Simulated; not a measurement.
# CaRhO3: a trial structure relaxed, part 2 of 2

Aim: relax CaRhO3 from this start, structure listed in a database for this formula (Cmcm, No. 63), and see where it ends.

DFT PBE, scalar-relativistic, plane waves, PAW.

### Step 4. Relaxing cell and atoms

input.yaml

```yaml
crystal:
  lattice:
    - [1.570789933, -4.9310586549, 0.0]
    - [1.570789933, 4.9310586549, 0.0]
    - [0.0, 0.0, 7.3519999519]
  atoms:
    - { symbol: Ca, position: [0.748984894, 0.251015106, 0.75] }
    - { symbol: Ca, position: [0.251015106, 0.748984894, 0.25] }
    - { symbol: Rh, position: [0.0, 0.0, 0.0], spin: 0.52 }
    - { symbol: Rh, position: [0.0, 0.0, 0.5], spin: 0.52 }
    - { symbol: O, position: [0.0763483441, 0.9236516559, 0.75], spin: 0.16 }
    - { symbol: O, position: [0.9236516559, 0.0763483441, 0.25], spin: 0.16 }
    - { symbol: O, position: [0.3737447592, 0.6262552408, 0.9481246068] }
    - { symbol: O, position: [0.6262552408, 0.3737447592, 0.0518753932] }
    - { symbol: O, position: [0.3737447592, 0.6262552408, 0.5518753932] }
    - { symbol: O, position: [0.6262552408, 0.3737447592, 0.4481246068] }
basis:
  ecutwfc: 420
kpoints:
  mp_grid: { grid: [12, 12, 6] }
hamiltonian:
  xc: pbe
scf:
  occupations: { method: gaussian, width: 0.1 }
output:
  forces: true
  stress: true
  eigenvalues: true
  populations: true
magnetization:
  spin_polarized: true
relax:
  adjacent_minimum: "off"
  f_tol: 0.01
  max_steps: 80
  cell: { stress_tol: 0.05 }
```

Launch:

```bash
> dft run input.yaml --threads 1 --pin off --max-ram 2560MiB --backend cpu --events-out ev --progress --plain --runs-dir out
```

The log of the run:

```text
Warning: RAYON_NUM_THREADS=1 ignored (pool sized by the plan → 1); use --threads N
Engine: dft, aarch64-unknown-linux-gnu
Pseudopotentials: kind: paw
Pseudopotential: Ca, paw, valence charge 10, recommended cutoff 420 eV (normal), Ca.paw
Pseudopotential: Rh, paw, valence charge 17, recommended cutoff 420 eV (normal), Rh.paw
Pseudopotential: O, paw, valence charge 6, recommended cutoff 420 eV (normal), O.paw
Functional definition: PBE
  parameter kappa = 0.804
  parameter beta = 0.06672455060314922
  exchange = pbe_x(kappa = kappa, mu = beta*pi^2/3)
  correlation = pbe_c(beta = beta)
Crystal: 10 atoms, lattice volume = 113.892 Å³
Basis set: ecut = 420 eV, 2225 PW (Γ), exchange–correlation on 72×72×100 points (8 copies of the dense FFT grid, shifted against one another)
Bands: 56, of which v1, the nominal top of the filled ones, is band 45 counted from 1 (44 counted from 0)
Symmetry: 8 space group operations
Space group: Cmcm (ITA 63), of the structure as read, at distance tolerance 4.8e-5 Å
Magnetic group: BNS 63.457 (UNI 555), of the structure as read, at distance tolerance 4.8e-5 Å
k-points: 172 of 864
Non-local potential: Ca, projectors of the file, l = 0: 3, l = 1: 2, l = 2: 2
Non-local potential: Rh, projectors of the file, l = 0: 3, l = 1: 2, l = 2: 2, l = 3: 1
Non-local potential: O, projectors of the file, l = 0: 2, l = 1: 2, l = 2: 1
PAW form: soft (Blöchl's): semilocal exchange-correlation on the pseudo side does not see the compensation charge
PAW one-centre angular grid: Ca, 110 points (default); XC on 64 Gauss nodes
PAW one-centre angular grid: Rh, 590 points (default); XC on 64 Gauss nodes
PAW one-centre angular grid: O, 110 points (default); XC on 64 Gauss nodes
Initial density: superposition of atomic densities (chi_scale 0.1, normalization cell, long waves kept (reshape's long-wave potential 0.05 eV rms))
Starting moments: Σ|m| = 1.36 μB on 4 of 10 sites
Initial wavefunctions: pseudopotential atomic-orbital guess
Functional: x = pbe(κ = 0.804, μ = 0.2195149727645171), c = pbe(β = 0.06672455060314922)
SCF iter   1: F=—  HF=-19848.504309 eV  |F-HF|=—  |Δ(HF+E_count)|=         —  Δρ=7.38e-2 (↑7.38e-2 ↓6.73e-2)  dr2=3.61e1  dr2_m=5.03e-2  M=0.966 μB ∫|m|=1.049 μB  β_m=0.30  ethr=3.10e-3  ⟨swp⟩=9.9  Hψ=93406  notcnv=0
Mixer restart at iter 1: flushing history
preconditioner: auto → Kerker (q_TF=auto, 2.623 Å⁻¹)  [metal: Δε(μ)=0.005 eV  Ē_g=12.152 eV  σ=0.100 eV  W_gap=0.03  n_scr=30 (ndim 8)  ℏωp=29.1 eV  f_vac=0.000  D(μ)=4.85/eV (n_scr^D=46)]
spin=Collinear: Kerker preconditioning applied to the charge; magnetization (m = ρ↑ − ρ↓) channel mixes plain (no charge-response kernel on spin).
SCF iter   2: F=—  HF=-19847.263393 eV  |F-HF|=—  |Δ(HF+E_count)|=    1.24e0  Δρ=4.55e-2 (↑4.55e-2 ↓4.07e-2)  dr2=1.43e1  dr2_m=3.51e-2  M=0.954 μB ∫|m|=1.009 μB  β_m=0.50  ethr=3.10e-3  ⟨swp⟩=2.7  Hψ=36733  notcnv=0  defer=1599
SCF iter   3: F=—  HF=-19846.401238 eV  |F-HF|=—  |Δ(HF+E_count)|=   8.62e-1  Δρ=1.75e-2 (↑1.75e-2 ↓1.66e-2)  dr2=2.68e0  dr2_m=3.10e-2  M=1.203 μB ∫|m|=1.227 μB  β_m=0.69  ethr=3.10e-3  ⟨swp⟩=3.0  Hψ=40872  notcnv=0  defer=1818
SCF iter   4: F=—  HF=-19845.958792 eV  |F-HF|=—  |Δ(HF+E_count)|=   4.42e-1  Δρ=1.24e-2 (↑1.24e-2 ↓1.19e-2)  dr2=4.76e-1  dr2_m=2.19e-2  M=1.660 μB ∫|m|=1.699 μB  β_m=0.73  ethr=2.97e-3  ⟨swp⟩=2.2  Hψ=33418  notcnv=0  defer=2022
SCF iter   5: F=—  HF=-19846.167111 eV  |F-HF|=—  |Δ(HF+E_count)|=   2.08e-1  Δρ=6.51e-3 (↑6.51e-3 ↓5.32e-3)  dr2=6.98e-2  dr2_m=1.05e-2  M=1.784 μB ∫|m|=1.831 μB  β_m=0.82  ethr=5.29e-4  ⟨swp⟩=2.1  Hψ=29990  notcnv=0  defer=2048
SCF iter   6: F=—  HF=-19846.218796 eV  |F-HF|=—  |Δ(HF+E_count)|=         —  Δρ=4.75e-3 (↑4.75e-3 ↓3.48e-3)  dr2=2.20e-2  dr2_m=1.29e-2  M=1.967 μB ∫|m|=2.022 μB  β_m=0.82  ethr=7.75e-5  ⟨swp⟩=2.0  Hψ=32445  notcnv=0  defer=2044
Mixer restart at iter 6: flushing history
SCF iter   7: F=—  HF=-19846.218979 eV  |F-HF|=—  |Δ(HF+E_count)|=   1.83e-4  Δρ=1.56e-3 (↑1.56e-3 ↓1.34e-3)  dr2=5.34e-3  dr2_m=1.07e-3  M=1.979 μB ∫|m|=2.042 μB  β_m=0.91  ethr=2.44e-5  ⟨swp⟩=2.0  Hψ=29053  notcnv=0  defer=2042
SCF iter   8: F=—  HF=-19846.219621 eV  |F-HF|=—  |Δ(HF+E_count)|=   6.42e-4  Δρ=5.40e-4 (↑5.40e-4 ↓4.53e-4)  dr2=1.61e-3  dr2_m=3.82e-5  M=1.982 μB ∫|m|=2.048 μB  β_m=0.93  ethr=5.94e-6  ⟨swp⟩=2.0  Hψ=28938  notcnv=0  defer=2042
SCF iter   9: F=—  HF=-19846.219517 eV  |F-HF|=—  |Δ(HF+E_count)|=   1.04e-4  Δρ=1.91e-4 (↑1.78e-4 ↓1.91e-4)  dr2=4.29e-4  dr2_m=2.08e-6  M=1.982 μB ∫|m|=2.049 μB  β_m=0.96  ethr=1.79e-6  ⟨swp⟩=2.2  Hψ=26743  notcnv=0  defer=2042
SCF iter  10: F=—  HF=-19846.219477 eV  |F-HF|=—  |Δ(HF+E_count)|=   3.99e-5  Δρ=1.07e-4 (↑5.78e-5 ↓1.07e-4)  dr2=3.34e-5  dr2_m=1.46e-6  M=1.983 μB ∫|m|=2.049 μB  β_m=0.98  ethr=4.77e-7  ⟨swp⟩=2.0  Hψ=26664  notcnv=0  defer=2042
SCF iter  11: F=—  HF=-19846.219505 eV  |F-HF|=—  |Δ(HF+E_count)|=   2.82e-5  Δρ=3.40e-5 (↑2.47e-5 ↓3.40e-5)  dr2=3.57e-6  dr2_m=2.75e-7  M=1.983 μB ∫|m|=2.049 μB  β_m=0.99  ethr=3.71e-8  ⟨swp⟩=2.0  Hψ=28016  notcnv=0  defer=2042
SCF iter  12: F=—  HF=-19846.219506 eV  |F-HF|=—  |Δ(HF+E_count)|=   6.78e-7  Δρ=1.60e-5 (↑1.60e-5 ↓1.52e-5)  dr2=8.13e-7  dr2_m=6.41e-9  M=1.983 μB ∫|m|=2.049 μB  β_m=0.97  ethr=3.96e-9  ⟨swp⟩=2.0  Hψ=34105  notcnv=0  defer=2042
SCF iter  13: F=—  HF=-19846.219506 eV  |F-HF|=—  |Δ(HF+E_count)|=   1.85e-7  Δρ=4.93e-6 (↑4.74e-6 ↓4.93e-6)  dr2=1.46e-7  dr2_m=3.28e-9  M=1.983 μB ∫|m|=2.049 μB  β_m=0.98  ethr=9.03e-10  ⟨swp⟩=2.0  Hψ=29109  notcnv=0  defer=2042
SCF iter  14: F=—  HF=-19846.219506 eV  |F-HF|=—  |Δ(HF+E_count)|=   2.34e-8  Δρ=2.43e-6 (↑2.43e-6 ↓2.43e-6)  dr2=3.18e-8  dr2_m=5.79e-10  M=1.983 μB ∫|m|=2.049 μB  β_m=0.99  ethr=1.62e-10  ⟨swp⟩=2.0  Hψ=27777  notcnv=0  defer=2042
SCF iter  15: F=-19846.219506 eV  HF=-19846.219506 eV  |F-HF|=3.74e-9  |Δ(HF+E_count)|=   1.64e-9  Δρ=1.22e-6 (↑6.89e-7 ↓1.22e-6)  dr2=5.87e-9  dr2_m=1.80e-10  M=1.983 μB ∫|m|=2.049 μB  ethr=3.53e-11  ⟨swp⟩=10.7  Hψ=87503  notcnv=0
SCF 1 converged in 15 iterations: F = -19846.219506 eV  dr2 = 5.87e-9
relax step   1: F+E_penalty+E_count = -19846.21950624 eV  Δ(F+E_penalty+E_count) = +0.000e0 eV  max|allowed force component| = 2.144e-2 eV/Å  Δτ_max = 0.0000 Å  P = +0.103 GPa  Ω = 113.892 Å³  (15 SCF iters, dr2 threshold 1.00e-7 eV, accepted)
[... 16 lines left out ...]
relax step   2: F+E_penalty+E_count = -19846.21912303 eV  Δ(F+E_penalty+E_count) = +3.832e-4 eV  max|allowed force component| = 1.602e-2 eV/Å  Δτ_max = 0.0023 Å  P = -0.016 GPa  Ω = 114.023 Å³  energy of the carried Pulay correction = -5.530e-4 eV  (7 SCF iters, dr2 threshold 1.02e-7 eV, accepted)
[... 12 lines left out ...]
relax step   3: F+E_penalty+E_count = -19846.21926817 eV  Δ(F+E_penalty+E_count) = -1.451e-4 eV  max|allowed force component| = 4.926e-3 eV/Å  Δτ_max = 0.0009 Å  P = -0.003 GPa  Ω = 113.998 Å³  energy of the carried Pulay correction = -4.471e-4 eV  (6 SCF iters, dr2 threshold 1.92e-8 eV, accepted)
[... 12 lines left out ...]
relax step   4: F+E_penalty+E_count = -19846.21971170 eV  Δ(F+E_penalty+E_count) = -4.435e-4 eV  max|allowed force component| = 4.933e-3 eV/Å  Δτ_max = 0.0000 Å  P = +0.004 GPa  Ω = 113.998 Å³  stress off target by 3.40e-2 GPa  SCF on the basis re-selected at this cell (its energy is not comparable with the rows above)  (7 SCF iters)
basis re-selected at this cell: Δ(F+E_penalty+E_count) = -4.435e-4 eV, ΔP = +0.006 GPa vs the last step (what re-selecting the basis moved, of the pressure what is left beyond the Pulay correction that the steps carried, after the strain that the cell walked since its last selection, with what the two solves' SCF thresholds leave and, on support functions, any second-order correction that the steps lacked; it is no measure of the basis error at this ecutwfc). This SCF's stress stands 3.40e-2 GPa from its target on what of the cell is left free (relax.cell.stress_tol is 5.00e-2 GPa) and its largest allowed force component is 4.93e-3 eV/Å (relax.f_tol is 1.00e-2 eV/Å): within both
SCF converged after 7 iterations
Magnetization: 1.9836 μB (45.9918 up, 44.0082 down)
Absolute magnetization: 2.0333 μB (∫|ρ↑−ρ↓|, with the PAW one-centre terms)
Spin contamination: 0.0026 ħ² per cell (⟨S²⟩ above its minimum at these occupations)
Per-site moments (μB) at R_I (Å): [(0.00459169838507151, 0.9548937877125885), (0.004591698385071423, 0.9548937877125885), (0.4722702844278713, 0.8194600052516439), (0.47227028442787106, 0.8194600052516439), (0.15155191133340917, 0.8194600052516439), (0.15155191133340912, 0.8194600052516439), (0.10655790332123778, 0.8418316552825117), (0.1065579033212377, 0.8418316552825117), (0.10655790332123763, 0.8418316552825117), (0.10655790332123755, 0.8418316552825117)]
Free energy (F): -19846.219712 eV
Harris-Foulkes:  -19846.219712 eV  (|F-HF|=3.27e-11)
Internal energy: -19846.203682 eV  (E = F + TS)
E sigma→0 (E₀):  -19846.211697 eV
Entropy (-TS):   -0.016030 eV (-1.603 meV/atom)
Fermi energy:    11.261727 eV
--- Per-component energies (eV) ---
  E_band       = -631.926232
  E_kinetic    = 2746.604368
  E_local      = -7512.529185  (includes V_loc(G=0)·N_el)
  E_nonlocal   = 1121.444209
  E_hartree    = 2677.586930
  E_xc         = -1160.177265
  E_vxc        = -1463.432351  (∫ρ·V_xc dr)
  E_paw        = -9834.934454  (= ΣΔE_a)
  E_vpaw       = -879.204441  (= ΣTr[D̂ρ^β])
  E_aug_tail   = 0.017008  (compensation charges beyond the density's cutoff)
  E_ewald      = -7884.215293
  E_smearing   = -0.016030  (= −TS)
  E_closure    = -0.000000  (closes the sum)
  Σ components = -19846.219712   (vs F -19846.219712, Δ=0.00e0)
--- Forces (eV/Å), atoms counted from 1 ---
  atom   1  Ca     0.00000000     0.00471489     0.00000000
  atom   2  Ca     0.00000000    -0.00471489     0.00000000
  atom   3  Rh    -0.00000000     0.00000000     0.00000000
  atom   4  Rh     0.00000000     0.00000000     0.00000000
  atom   5  O      0.00000000    -0.00493308     0.00000000
  atom   6  O      0.00000000     0.00493308     0.00000000
  atom   7  O     -0.00000000    -0.00029664     0.00038899
  atom   8  O     -0.00000000     0.00029664    -0.00038899
  atom   9  O     -0.00000000    -0.00029664    -0.00038899
  atom  10  O     -0.00000000     0.00029664     0.00038899
  max |Σ_I F_I| component: 2.78e-17 eV/Å
--- Stress (GPa, compression-positive) ---
       -0.014902       0.000000       0.000000
        0.000000      -0.008496       0.000000
        0.000000       0.000000       0.034009
  P = ⅓ Tr σ = 0.0035 GPa (0.035 kbar)
--- Band table (eV; the first three rows and the last of 344) ---
  k-point 0 ↑: bands = ["-68.3399", "-68.3394", "-36.3830", "-36.3644", "-36.2400", "-36.2391", "-35.9535", "-35.9509", "-27.6559", "-27.6440", "-9.2395", "-9.1432", "-9.0389", "-8.6809", "-8.4586", "-8.4420", "-7.5149", "-6.4205", "-6.3379", "-6.3150", "-5.9447", "-5.7269", "4.2706", "4.7653", "5.2000", "5.2064", "5.2877", "5.6339", "7.0386", "7.0683", "7.4543", "7.6007", "7.7362", "7.9984", "8.0613", "8.6763", "8.8658", "9.4835", "9.5627", "9.6807", "9.7089", "9.7527", "10.0123", "10.7865", "10.9220", "11.1474", "13.1724", "13.6806", "13.8858", "14.4206", "16.1766", "16.5651", "16.7972", "17.3910", "17.5867", "17.9734"]
[... 3 lines left out ...]
--- Relaxed structure (3 steps of the walk, 3 accepted, 1 SCFs on fresh bases) ---
  F+E_penalty+E_count = -19846.21971170 eV   max|allowed force component| = 4.933e-3 eV/Å   (the final SCF, on the basis selected at the relaxed cell)
  cell:  # Å, volume = 113.9978 Å³
    - [1.570914747605026, -4.93829411932139, 0.0]
    - [1.570914747605026, 4.93829411932139, 0.0]
    - [0.0, 0.0, 7.347456533143761]
  atoms:
    - { symbol: Ca, position: [0.7487546121816586, 0.2512453878183413, 0.75] }
    - { symbol: Ca, position: [0.2512453878183413, 0.7487546121816586, 0.24999999999999997] }
    - { symbol: Rh, position: [-6.596162700730385e-21, 6.596162700730385e-21, -3.686759315760437e-22] }
    - { symbol: Rh, position: [-6.596162700730385e-21, 6.596162700730385e-21, 0.49999999999999994] }
    - { symbol: O, position: [0.07660177457992129, 0.9233982254200788, 0.75] }
    - { symbol: O, position: [0.9233982254200788, 0.07660177457992129, 0.24999999999999997] }
    - { symbol: O, position: [0.37389766340870345, 0.6261023365912965, 0.9480072359813183] }
    - { symbol: O, position: [0.6261023365912965, 0.37389766340870345, 0.05199276401868162] }
    - { symbol: O, position: [0.37389766340870345, 0.6261023365912965, 0.5519927640186816] }
    - { symbol: O, position: [0.6261023365912965, 0.37389766340870345, 0.44800723598131836] }
--- Löwdin populations: 10 sites ---
  site symbol       q [e]    m [muB]
     0     Ca      8.2972     0.0085
     1     Ca      8.2972     0.0085
     2     Rh     15.7921     0.5329
     3     Rh     15.7921     0.5329
     4      O      6.8317     0.1885
     5      O      6.8317     0.1885
     6      O      6.8523     0.1288
     7      O      6.8523     0.1288
     8      O      6.8523     0.1288
     9      O      6.8523     0.1288
  spilling = 0.008320 (of n_electrons = 90.000000)
```

Run time: 9.5 min. Hardware: 1 thread of Arm Neoverse V2, shared host; peak memory 1.5 GiB.

The steps of the relaxation:

| step | energy from step 1 (eV/cell) | largest force component (eV/Å) | pressure (GPa) | volume (Å³) |
| --- | --- | --- | --- | --- |
| 1 | 0.0000 | 0.0214 | 0.10 | 113.89 |
| 2 | 0.0004 | 0.0160 | -0.02 | 114.02 |
| 3 | 0.0002 | 0.0049 | 0.00 | 114.00 |
| 4 | -0.0002 | 0.0049 | 0.00 | 114.00 |

Step 1 is the start. Step 4 repeats the geometry before it on a plane-wave basis chosen anew for that cell, so its energy need not be comparable with the rows above.

Lengths and angles in the start's conventional setting:

|  | before | after | change |
| --- | --- | --- | --- |
| a (Å) | 3.142 | 3.142 | 0.0 % |
| b (Å) | 9.862 | 9.877 | +0.1 % |
| c (Å) | 7.352 | 7.347 | -0.1 % |
| volume (Å³/atom) | 11.39 | 11.40 | +0.1 % |
| shortest distance (Å) | 1.986 | 1.987 | 0.0 % |
| space group (0.01 Å) | Cmcm | Cmcm | same |

Forces and stress were held to the start's 8 operations: a distortion of lower symmetry was not tested.

Per atom:

```csv
atom,moment in the atom's sphere (μB),Löwdin electrons
Ca1,0.00,8.30
Ca2,0.00,8.30
Rh3,0.47,15.79
Rh4,0.47,15.79
O5,0.15,6.83
O6,0.15,6.83
O7,0.11,6.85
O8,0.11,6.85
O9,0.11,6.85
O10,0.11,6.85
```

The Löwdin counts miss 0.75 of the 90 electrons, which the atomic orbitals do not span, so they are no charges.

### Step 5. Changed: mp_grid.shift [0.5, 0.5, 0.5], dr2_threshold 1.0e-05

input.yaml

```yaml
crystal:
  lattice:
    - [1.5709147476, -4.9382941193, 0.0]
    - [1.5709147476, 4.9382941193, 0.0]
    - [0.0, 0.0, 7.3474565331]
  atoms:
    - { symbol: Ca, position: [0.7487546122, 0.2512453878, 0.75] }
    - { symbol: Ca, position: [0.2512453878, 0.7487546122, 0.25] }
    - { symbol: Rh, position: [0.0, 0.0, 0.0], spin: 0.52 }
    - { symbol: Rh, position: [0.0, 0.0, 0.5], spin: 0.52 }
    - { symbol: O, position: [0.0766017746, 0.9233982254, 0.75], spin: 0.16 }
    - { symbol: O, position: [0.9233982254, 0.0766017746, 0.25], spin: 0.16 }
    - { symbol: O, position: [0.3738976634, 0.6261023366, 0.948007236] }
    - { symbol: O, position: [0.6261023366, 0.3738976634, 0.051992764] }
    - { symbol: O, position: [0.3738976634, 0.6261023366, 0.551992764] }
    - { symbol: O, position: [0.6261023366, 0.3738976634, 0.448007236] }
basis:
  ecutwfc: 420
kpoints:
  mp_grid: { grid: [12, 12, 6], shift: [0.5, 0.5, 0.5] }
hamiltonian:
  xc: pbe
scf:
  occupations: { method: gaussian, width: 0.1 }
  convergence: { dr2_threshold: 1.0e-05 }
output:
  forces: true
  eigenvalues: true
  stress: true
magnetization:
  spin_polarized: true
```

Launch:

```bash
> dft run input.yaml --threads 1 --pin off --max-ram 2560MiB --backend cpu --events-out ev --progress --plain --runs-dir out
```

The log of the run, cut to the lines that bear on the results:

```text
Warning: scf.convergence.dr2_threshold = 1e-5 eV is looser than this run's default, which is 1e-7 eV or tighter. The error in the forces grows as the threshold's square root, so leave the key out unless less accurate forces are enough
Warning: output.stress: scf.convergence.dr2_threshold = 1e-5 eV is looser than the 1e-9 eV advised for a printed stress (1e-10 eV for each atom of the cell: 10). What an SCF threshold leaves in a stress goes as its square root, and in the free energy as the threshold itself, and one [...]
Warning: RAYON_NUM_THREADS=1 ignored (pool sized by the plan → 1); use --threads N
[...]
Pseudopotentials: kind: paw
Pseudopotential: Ca, paw, valence charge 10, recommended cutoff 420 eV (normal), Ca.paw
Pseudopotential: Rh, paw, valence charge 17, recommended cutoff 420 eV (normal), Rh.paw
Pseudopotential: O, paw, valence charge 6, recommended cutoff 420 eV (normal), O.paw
Functional definition: PBE
[...]
Crystal: 10 atoms, lattice volume = 113.998 Å³
Basis set: ecut = 420 eV, 2237 PW (Γ), exchange–correlation on 72×72×100 points (8 copies of the dense FFT grid, shifted against one another)
[...]
SCF converged after 12 iterations
Magnetization: 1.9928 μB (45.9964 up, 44.0036 down)
Absolute magnetization: 2.0427 μB (∫|ρ↑−ρ↓|, with the PAW one-centre terms)
Spin contamination: 0.0027 ħ² per cell (⟨S²⟩ above its minimum at these occupations)
[...]
Free energy (F): -19846.218622 eV
[...]
E sigma→0 (E₀):  -19846.209740 eV
Entropy (-TS):   -0.017765 eV (-1.777 meV/atom)
Fermi energy:    11.272608 eV
[...]
--- Forces (eV/Å), atoms counted from 1 ---
  atom   1  Ca     0.00000000    -0.01075813     0.00000000
  atom   2  Ca     0.00000000     0.01075813     0.00000000
  atom   3  Rh     0.00000000     0.00000000     0.00000000
  atom   4  Rh     0.00000000     0.00000000     0.00000000
  atom   5  O      0.00000000     0.00913849     0.00000000
  atom   6  O      0.00000000    -0.00913849     0.00000000
  atom   7  O      0.00000000     0.01166455     0.00350981
  atom   8  O      0.00000000    -0.01166455    -0.00350981
[...]
--- Stress (GPa, compression-positive) ---
        0.036665       0.000000       0.000000
        0.000000       0.127800       0.000000
        0.000000       0.000000      -0.067007
  P = ⅓ Tr σ = 0.0325 GPa (0.325 kbar)
--- Band table (eV; the first three rows and the last of 252) ---
[...]
```

It took 2.1 min on 1 thread of Arm Neoverse V2, shared host; peak memory 1.2 GiB.

```csv
run,ending,energy change,pressure (GPa),gap (eV),abs. moment (μB),force (eV/Å),cycles,time
step 4,converged,0,0.0,0.00,2.03,0.00,-,9.5 min
variant,converged,+0.1 meV/atom,0.0,0.00,2.04,0.01,12,2.1 min
```

Changing the k-point mesh and convergence setting hardly moves the energy: +0.1 meV/atom.

### Step 6. Results

What follows sums up all 2 parts. Changes of volume or cell count from the first structure of part 1.

Formation energies count from the elements, computed with the same settings in runs not shown here.

| quantity | value |
| --- | --- |
| cell (conventional) | a = 3.142 Å, b = 9.877 Å, c = 7.347 Å, α = 90.00°, β = 90.00°, γ = 90.00° |
| space group | Cmcm (No. 63) |
| volume | 11.40 Å³/atom |
| gap on the mesh | none (metal) |
| formation energy from the elements | -1.690 eV/atom |
| largest moment | 0.47 μB |

What this shows: The space group stayed Cmcm, and from the first guess the volume went from 11.13 to 11.40 Å³/atom. With -1.69 eV/atom it lies under the elements, which doesn't yet make it stable against other compounds of them.
